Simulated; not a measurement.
# AlH3: a closer look at a trial structure

The task, for AlH3: repeat the electronic structure at other levels of theory and compute the optical spectrum.

Computed with an electronic-structure code (DFT PBE, scalar-relativistic, plane waves, PAW, unless a step names another level, unless a step's input says otherwise).

## (1) The structure to begin with

It takes space group R-3c (No. 167, trigonal). Conventional cell: a = 4.488 Å, b = 4.488 Å, c = 11.844 Å, α = 90.00°, β = 90.00°, γ = 120.00°. Al (site symmetry -3) is surrounded by 6 H at 1.72 Å. H (site symmetry 2) is surrounded by 2 Al at 1.72 Å.

Coordinates:

```xyz
8
Lattice="2.2439 1.2955 3.9482 -2.2439 1.2955 3.9482 0.0000 -2.5911 3.9482" Properties=species:S:1:pos:R:3 pbc="T T T"
Al    0.0000    0.0000    0.0000
Al    0.0000    0.0000    5.9222
H     0.5642    1.2955    6.9093
H    -1.4041   -0.1592    6.9093
H     0.8399   -1.1364    6.9093
H    -0.5642   -1.2955    4.9352
H     1.4041    0.1592    4.9352
H    -0.8399    1.1364    4.9352
```

At a tolerance of 0.02 Å it has space group R-3c (No. 167); it has 8.61 Å³/atom, an uncorrected energy of -0.00 eV/atom over the elements and, on its mesh, gap 2.16 eV.

## (2) The same geometry with r2SCAN

input.yaml reads:

```yaml
crystal:
  lattice:
    - [2.2439220657, 1.2955290104, 3.9481622614]
    - [-2.2439220657, 1.2955290104, 3.9481622614]
    - [0.0, -2.5910580157, 3.9481622631]
  atoms:
    - { symbol: Al, position: [0.0, 0.0, 0.0] }
    - { symbol: Al, position: [0.5, 0.5, 0.5] }
    - { symbol: H, position: [0.8757177281, 0.6242822719, 0.25] }
    - { symbol: H, position: [0.25, 0.8757177281, 0.6242822719] }
    - { symbol: H, position: [0.6242822719, 0.25, 0.8757177281] }
    - { symbol: H, position: [0.1242822719, 0.3757177281, 0.75] }
    - { symbol: H, position: [0.75, 0.1242822719, 0.3757177281] }
    - { symbol: H, position: [0.3757177281, 0.75, 0.1242822719] }
basis:
  ecutwfc: 500
kpoints:
  mp_grid: { grid: [6, 6, 6] }
  band_path:
    path:
      - [[0.0, 0.0, 0.0], [0.5, 0.5, 0.5], [0.76155175, 0.23844825, 0.5]]
      - [[0.5, -0.23844825, 0.23844825], [0.5, 0.0, 0.0], [0.0, 0.0, 0.0], [0.36922413, -0.36922413, 0.0]]
      - [[0.63077587, 0.0, 0.36922413], [0.5, 0.0, 0.5], [0.0, 0.0, 0.0]]
    npoints: 14
hamiltonian:
  xc: r2scan
scf:
  occupations: { method: gaussian, width: 0.02 }
  n_extra_bands: 20
output:
  forces: true
  stress: true
  eigenvalues: true
  populations: true
  dos: { projected: true, de: 0.02, nscf_kmesh: { grid: [9, 9, 9] } }
  bader: true
  write_density: true
  write_potential: true
  elf: true
  volumetric_format: npy
```

The run is started by

```
$ dft run input.yaml --threads 1 --pin off --max-ram 2560MiB --backend cpu --events-out ev --progress --plain --runs-dir out
```

Output:

```text
Warning: RAYON_NUM_THREADS=1 ignored (pool sized by the plan → 1); use --threads N
scf.n_extra_bands = 20 over 6 filled bands (N_el = 12.0): the run solves 26 bands
Engine: dft, aarch64-unknown-linux-gnu
Pseudopotentials: kind: paw
Pseudopotential: Al, paw, valence charge 3, recommended cutoff 500 eV (meta_gga), Al.paw
Pseudopotential: H, paw, valence charge 1, recommended cutoff 500 eV (meta_gga), H.paw
Functional definition: r2SCAN
  parameter k0 = 0.174
  parameter k1 = 0.065
  parameter a1 = 4.9479
  exchange = r2scan_x(k0 = k0, k1 = k1, a1 = a1)
  correlation = r2scan_c
Crystal: 8 atoms, lattice volume = 68.865 Å³
Basis set: ecut = 500 eV, 1767 PW (Γ), exchange–correlation on 144×144×144 points (64 copies of the dense FFT grid, shifted against one another)
Bands: 26, of which v1, the nominal top of the filled ones, is band 6 counted from 1 (5 counted from 0)
Symmetry: 12 space group operations
Space group: R-3c (ITA 167), of the structure as read, at distance tolerance 4.1e-5 Å
k-points: 32 of 216
Non-local potential: Al, projectors of the file, l = 0: 2, l = 1: 2, l = 2: 1
Non-local potential: H, projectors of the file, l = 0: 2, l = 1: 1
PAW form: soft (Blöchl's): semilocal exchange-correlation on the pseudo side does not see the compensation charge
PAW frozen core: Al, regenerated for the run's functional (the file was generated under x = pbe(κ = 0.804, μ = 0.2195149727645171), c = pbe(β = 0.06672455060314922))
PAW one-centre angular grid: Al, 302 points (default); XC on 160 Gauss nodes
PAW one-centre angular grid: H, 302 points (default); XC on 160 Gauss nodes
Initial density: superposition of atomic densities (neutral atoms: chi_scale 0, normalization atom), corrected by the library's trained network
Initial wavefunctions: pseudopotential atomic-orbital guess
Functional: x = r2scan, c = r2scan; τ floored in thin density (d = 2e-4 eV/Å³)
SCF iter   1: F=—  HF=-1177.004505 eV  |F-HF|=—  |Δ(HF+E_count)|=         —  Δρ=4.12e-3  dr2=1.22e-2  dr2_τ=2.96e-2  ethr=1.77e-3  ⟨swp⟩=5.8  Hψ=4596  notcnv=0  defer=59
preconditioner: auto → none  [insulator: Δε(μ)=2.656 eV  Ē_g=17.667 eV  σ=0.020 eV  W_gap=1.00  n_scr=14 (ndim 8)  ℏωp=15.5 eV  f_vac=0.000  D(μ)=0.00/eV (n_scr^D=0)  ε∞_Penn≈1.8]
SCF iter   2: F=—  HF=-1177.031779 eV  |F-HF|=—  |Δ(HF+E_count)|=   2.73e-2  Δρ=3.26e-3  dr2=6.82e-3  dr2_τ=5.66e-5  ethr=1.02e-4  ⟨swp⟩=2.4  Hψ=1510  notcnv=0  defer=427
SCF iter   3: F=—  HF=-1177.031475 eV  |F-HF|=—  |Δ(HF+E_count)|=   3.04e-4  Δρ=2.18e-3  dr2=2.69e-3  dr2_τ=3.65e-5  ethr=5.68e-5  ⟨swp⟩=2.0  Hψ=810  notcnv=0  defer=427
SCF iter   4: F=—  HF=-1177.031929 eV  |F-HF|=—  |Δ(HF+E_count)|=   4.54e-4  Δρ=7.78e-4  dr2=3.32e-4  dr2_τ=4.80e-6  ethr=2.24e-5  ⟨swp⟩=3.0  Hψ=810  notcnv=0  defer=427
SCF iter   5: F=—  HF=-1177.031899 eV  |F-HF|=—  |Δ(HF+E_count)|=   2.97e-5  Δρ=8.09e-5  dr2=3.99e-6  dr2_τ=7.16e-8  ethr=2.77e-6  ⟨swp⟩=2.0  Hψ=597  notcnv=0  defer=427
SCF iter   6: F=—  HF=-1177.031899 eV  |F-HF|=—  |Δ(HF+E_count)|=   5.68e-7  Δρ=1.01e-5  dr2=4.81e-8  dr2_τ=1.25e-9  ethr=8.33e-10  ⟨swp⟩=11.9  Hψ=6226  notcnv=0
SCF iter   7: F=-1177.031899 eV  HF=-1177.031899 eV  |F-HF|=3.09e-10  |Δ(HF+E_count)|=   1.07e-7  Δρ=1.28e-6  dr2=7.65e-10  dr2_τ=1.91e-11  ethr=4.01e-10  ⟨swp⟩=6.3  Hψ=3360  notcnv=0
SCF 1 converged in 7 iterations: F = -1177.031899 eV  dr2 = 7.65e-10
NSCF: frozen V_eff on 101 k-points
NSCF: frozen V_eff on 85 k-points
SCF converged after 7 iterations
Free energy (F): -1177.031899 eV
Harris-Foulkes:  -1177.031899 eV  (|F-HF|=3.09e-10)
Internal energy: -1177.031899 eV  (E = F + TS)
E sigma→0 (E₀):  -1177.031899 eV
Fermi energy:    2.061290 eV
--- Per-component energies (eV) ---
  E_band       = -30.376315
  E_kinetic    = 133.939327
  E_local      = -96.607797  (includes V_loc(G=0)·N_el)
  E_nonlocal   = 26.931654
  E_hartree    = 25.354183
  E_xc         = -129.758345
  E_vxc        = -140.167115  (∫ρ·V_xc dr)
  E_paw        = -949.323128  (= ΣΔE_a)
  E_vpaw       = -10.957541  (= ΣTr[D̂ρ^β])
  E_aug_tail   = -0.002836  (compensation charges beyond the density's cutoff)
  E_vtau       = 5.779798  (kinetic-family band-sum trace: ∫τ·v_τ [+ j·A + Jᵃ·Aᵃ] dr)
  E_ewald      = -187.444740
  E_core_change = -0.120216  (= ΣΔE_core)
  E_smearing   = -0.000000  (= −TS)
  E_closure    = -0.000000  (closes the sum)
  Σ components = -1177.031899   (vs F -1177.031899, Δ=0.00e0)
--- Forces (eV/Å), atoms counted from 1 ---
  atom   1  Al     0.00000000     0.00000000    -0.00000000
  atom   2  Al    -0.00000000     0.00000000     0.00000000
  atom   3  H     -0.06428686     0.00000000     0.00000000
  atom   4  H      0.03214343    -0.05567406     0.00000000
  atom   5  H      0.03214343     0.05567406    -0.00000000
  atom   6  H      0.06428686    -0.00000000    -0.00000000
  atom   7  H     -0.03214343     0.05567406    -0.00000000
  atom   8  H     -0.03214343    -0.05567406     0.00000000
  max |Σ_I F_I| component: 1.81e-20 eV/Å
--- Stress (GPa, compression-positive) ---
       -2.172082      -0.000000      -0.000000
       -0.000000      -2.172082       0.000000
       -0.000000       0.000000      -1.917798
  P = ⅓ Tr σ = -2.0873 GPa (-20.873 kbar)
--- Band table (eV; the first three rows and the last of 32) ---
  k-point 0: bands = ["-8.0951", "-1.7572", "-1.1903", "-1.1903", "0.5560", "0.5560", "3.4650", "7.2085", "7.2085", "7.2313", "8.3653", "8.3653", "8.3918", "10.6480", "12.7445", "19.1092", "19.1092", "19.7286", "19.7286", "20.1920", "20.7722", "22.1153", "22.8539", "23.5481", "23.5481", "24.3121"]
  k-point 1: bands = ["-7.8201", "-2.2389", "-1.5929", "-1.2301", "0.2283", "0.3729", "4.0822", "6.7816", "7.0708", "7.5506", "7.9453", "9.0189", "10.2962", "12.1268", "13.7204", "16.3736", "17.0378", "18.6870", "19.8799", "20.6321", "20.7488", "21.3127", "22.6654", "22.8477", "23.2431", "24.1137"]
  k-point 2: bands = ["-7.0070", "-4.0053", "-1.3517", "-1.2258", "-0.4036", "-0.1515", "4.7913", "5.8752", "7.7328", "8.1871", "9.3988", "11.3880", "12.9017", "13.1582", "13.5063", "14.8135", "15.8483", "16.8416", "17.9377", "19.5344", "20.5812", "21.7089", "21.7142", "23.1979", "23.7486", "24.2122"]
  k-point 31: bands = ["-5.9490", "-5.9490", "-0.6384", "-0.6384", "-0.6384", "-0.6384", "6.0830", "6.0830", "9.7311", "9.7311", "9.7311", "9.7311", "11.2837", "11.2837", "15.1795", "15.1795", "15.1795", "15.1795", "16.2950", "16.2950", "20.5276", "20.5276", "21.9220", "21.9220", "24.8471", "24.8471"]
--- Löwdin populations: 8 sites ---
  site symbol       q [e]
     0     Al      2.1836
     1     Al      2.1836
     2      H      1.2538
     3      H      1.2538
     4      H      1.2538
     5      H      1.2538
     6      H      1.2538
     7      H      1.2538
  spilling = 0.009148 (of n_electrons = 12.000000)
--- Bader charges: 8 sites ---
  site symbol  charge [e]  shift [e]
     0     Al      2.3704     0.0007
     1     Al      2.3704     0.0007
     2      H     -0.7902     0.0002
     3      H     -0.7902     0.0002
     4      H     -0.7901     0.0002
     5      H     -0.7901     0.0002
     6      H     -0.7901     0.0002
     7      H     -0.7901     0.0002
  estimated error of the sums over rays = 4.1e-4 e
```

Wall time 78 s (1 thread of Arm Neoverse V2, shared host); peak memory 0.53 GiB.

Per atom:

| atom | Löwdin electrons | Bader charge (e) | Bader volume (Å³) |
| --- | --- | --- | --- |
| Al1 | 2.18 | +2.37 | 4.7 |
| Al2 | 2.18 | +2.37 | 4.7 |
| H3 | 1.25 | -0.79 | 9.9 |
| H4 | 1.25 | -0.79 | 9.9 |
| H5 | 1.25 | -0.79 | 9.9 |
| H6 | 1.25 | -0.79 | 9.9 |
| H7 | 1.25 | -0.79 | 9.9 |
| H8 | 1.25 | -0.79 | 9.9 |

From bands.tsv, the levels nearest the gap at the path's corners, in eV from the valence-band top:

```tsv
point	band 3	band 4	band 5	band 6	band 7	band 8	band 9	band 10
Γ	-1.86	-1.86	-0.11	-0.11	2.80	6.54	6.54	6.56
T	-1.31	-1.31	-1.31	-1.31	5.42	5.42	9.06	9.06
H2	-3.93	-3.93	-0.72	-0.72	6.51	6.51	8.98	8.98
H0	-3.93	-3.93	-0.72	-0.72	6.51	6.51	8.98	8.98
L	-1.74	-1.74	-1.37	-1.37	4.54	4.54	8.28	8.28
Γ	-1.86	-1.86	-0.11	-0.11	2.80	6.54	6.54	6.56
S0	-4.16	-2.80	-2.07	-0.15	6.75	6.96	7.29	9.32
S2	-4.16	-2.80	-2.07	-0.15	6.75	6.96	7.29	9.32
F	-3.63	-3.18	-3.09	-0.02	6.08	7.99	8.42	8.54
Γ	-1.86	-1.86	-0.11	-0.11	2.80	6.54	6.54	6.56
```

Highest filled and lowest empty level along the path:

```
distance (1/Å)  highest filled (eV)  lowest empty (eV)
          0.00                -0.11               2.80
          0.23                -0.27               3.50
          0.45                -0.66               4.54
          0.68                -1.11               5.14
          0.90                -1.02               5.52
          1.11                -0.70               6.12
          1.32                -0.62               6.39
          1.53                -0.72               6.51
          1.67                -0.85               6.63
          1.86                -1.05               5.92
          2.05                -1.25               4.85
          2.26                -1.29               4.44
          2.50                -0.78               4.09
          2.74                -0.32               3.48
          2.99                -0.12               2.83
          3.27                -0.22               3.20
          3.56                -0.67               4.30
          3.86                -0.66               5.71
          4.08                -0.15               6.75
          4.18                -0.03               6.36
          4.29                 0.00               6.14
          4.39                -0.01               6.08
          4.58                -0.01               6.06
          4.86                -0.01               5.33
          5.14                -0.06               3.60
          5.41                -0.11               2.80
```

Counts of states by energy window (eV from the valence-band top), total and by projection:

| from | to | total | Al 3s | Al 3p | H 1s |
| --- | --- | --- | --- | --- | --- |
| -8 | -7 | 0.65 | 0.18 | 0.12 | 0.34 |
| -7 | -6 | 1.08 | 0.30 | 0.20 | 0.57 |
| -6 | -5 | 0.99 | 0.25 | 0.22 | 0.51 |
| -5 | -4 | 0.84 | 0.16 | 0.24 | 0.43 |
| -4 | -3 | 1.68 | 0.09 | 0.69 | 0.89 |
| -3 | -2 | 2.24 | 0.06 | 0.83 | 1.33 |
| -2 | -1 | 2.09 | 0.08 | 0.55 | 1.44 |
| -1 | 0 | 2.13 | 0.02 | 0.27 | 1.81 |
| 0 | 1 | 0.07 | 0.00 | 0.00 | 0.07 |
| 1 | 2 | 0.00 | 0.00 | 0.00 | 0.00 |
| 2 | 3 | 0.00 | 0.00 | 0.00 | 0.00 |
| 3 | 4 | 0.13 | 0.10 | 0.02 | 0.00 |
| 4 | 5 | 0.54 | 0.31 | 0.18 | 0.03 |
| 5 | 6 | 1.44 | 0.52 | 0.59 | 0.14 |
| 6 | 7 | 2.23 | 0.45 | 0.88 | 0.22 |
| 7 | 8 | 2.27 | 0.23 | 1.03 | 0.26 |

Axes a, b and c in the maps are those of this run's conventional cell (a, b, c = 4.488, 4.488, 11.844 Å).

Density in a lattice plane of the grid's cell (edges 4.49 and 11.84 Å, at 0.000 of the third edge), which holds Al and H.

Ten even steps from ' ' (0.02 e/Å³) to '@' (1.78 e/Å³):
```
            ..--::..
            --**::  
                    
      ..::..        
      ++@@::        
      ..::..        
                    
            --**::  
            ..--::..
                    
  ..::--..          
    ::**--          
                    
          ..::..    
          ::@@++    
          ..::..    
                    
    ::**--          
  ..::--..          
                    
```
Columns run along the first of these edges and rows up along the second, over one cell in 10 and 20 even steps from the bottom left corner. Atoms in the plane (fractional): Al at (0.00, 0.00), Al at (0.00, 0.50), H at (0.63, 0.25), H at (0.37, 0.75).

ELF in the same plane.

Ten even steps from '0' (0.01) to '9' (1.00):
```
0121049994
1111079995
0000115861
0049982000
0199995000
0049982000
0000115861
1111079995
0121049994
0024101420
0499940121
1599970111
0168511000
0000289940
0000599991
0000289940
0168511000
1599970111
0499940121
0024101420
```
Columns run along the first of these edges and rows up along the second, over one cell in 10 and 20 even steps from the bottom left corner. Atoms in the plane (fractional): Al at (0.00, 0.00), Al at (0.00, 0.50), H at (0.63, 0.25), H at (0.37, 0.75).

Both are smooth fields of the valence electrons: close to the nuclei they are not physical.

Maxima of ELF outside the ion cores: 1.00 at H.

## (3) Seeking the band edges over the whole zone (r2SCAN)

input.yaml reads:

```yaml
crystal:
  lattice:
    - [2.2439220657, 1.2955290104, 3.9481622614]
    - [-2.2439220657, 1.2955290104, 3.9481622614]
    - [0.0, -2.5910580157, 3.9481622631]
  atoms:
    - { symbol: Al, position: [0.0, 0.0, 0.0] }
    - { symbol: Al, position: [0.5, 0.5, 0.5] }
    - { symbol: H, position: [0.8757177281, 0.6242822719, 0.25] }
    - { symbol: H, position: [0.25, 0.8757177281, 0.6242822719] }
    - { symbol: H, position: [0.6242822719, 0.25, 0.8757177281] }
    - { symbol: H, position: [0.1242822719, 0.3757177281, 0.75] }
    - { symbol: H, position: [0.75, 0.1242822719, 0.3757177281] }
    - { symbol: H, position: [0.3757177281, 0.75, 0.1242822719] }
basis:
  ecutwfc: 500
kpoints:
  mp_grid: { grid: [6, 6, 6] }
  band_path: { path: [VBM, CBM], npoints: 2 }
hamiltonian:
  xc: r2scan
scf:
  occupations: { method: gaussian, width: 0.02 }
output:
  forces: false
  stress: false
  eigenvalues: true
checkpoint:
  read: start.run
  write: ck
  compress: false
  write_wavefunctions: false
  write_every: 100000
```

The run is started by

```
$ dft run input.yaml --threads 1 --pin off --max-ram 2560MiB --backend cpu --events-out ev --progress --plain --runs-dir out
```

Output, cut to the lines that bear on the results:

```text
Warning: RAYON_NUM_THREADS=1 ignored (pool sized by the plan → 1); use --threads N
[...]
[... 4 set-up lines as earlier in the session ...]
[...]
Crystal: 8 atoms, lattice volume = 68.865 Å³
Basis set: ecut = 500 eV, 1767 PW (Γ), exchange–correlation on 144×144×144 points (64 copies of the dense FFT grid, shifted against one another)
Bands: 14, of which v1, the nominal top of the filled ones, is band 6 counted from 1 (5 counted from 0)
[... 2 set-up lines as earlier in the session ...]
k-points: 32 of 216
[...]
SCF iter   2: F=-1177.031899 eV  HF=-1177.031899 eV  |F-HF|=1.51e-10  |Δ(HF+E_count)|=   3.94e-9  Δρ=5.41e-7  dr2=1.29e-10  dr2_τ=3.99e-12  ethr=7.10e-12  ⟨swp⟩=4.6  Hψ=1531  notcnv=0
[...]
NSCF: frozen V_eff on 32 k-points
NSCF: frozen V_eff on 32 k-points
NSCF: frozen V_eff on 32 k-points
NSCF: frozen V_eff on 32 k-points
NSCF: frozen V_eff on 32 k-points
NSCF: frozen V_eff on 20 k-points
NSCF: frozen V_eff on 3 k-points
NSCF: frozen V_eff on 13 k-points
NSCF: frozen V_eff on 8 k-points
NSCF: frozen V_eff on 13 k-points
NSCF: frozen V_eff on 13 k-points
NSCF: frozen V_eff on 4 k-points
NSCF: frozen V_eff on 3 k-points
SCF converged after 2 iterations
Free energy (F): -1177.031899 eV
[...]
E sigma→0 (E₀):  -1177.031899 eV
Fermi energy:    2.061295 eV
[...]
--- Band table (eV; the first three rows and the last of 32) ---
  k-point 0: bands = ["-8.0951", "-1.7572", "-1.1903", "-1.1903", "0.5561", "0.5561", "3.4650", "7.2085", "7.2085", "7.2313", "8.3653", "8.3653", "8.3919", "10.6480"]
[...]
```

Run time: 13 s. Hardware: 1 thread of Arm Neoverse V2, shared host; peak memory 0.44 GiB.

start.run is the saved state of the run that this one goes on from.

(Part 1 of 2 ends here.)
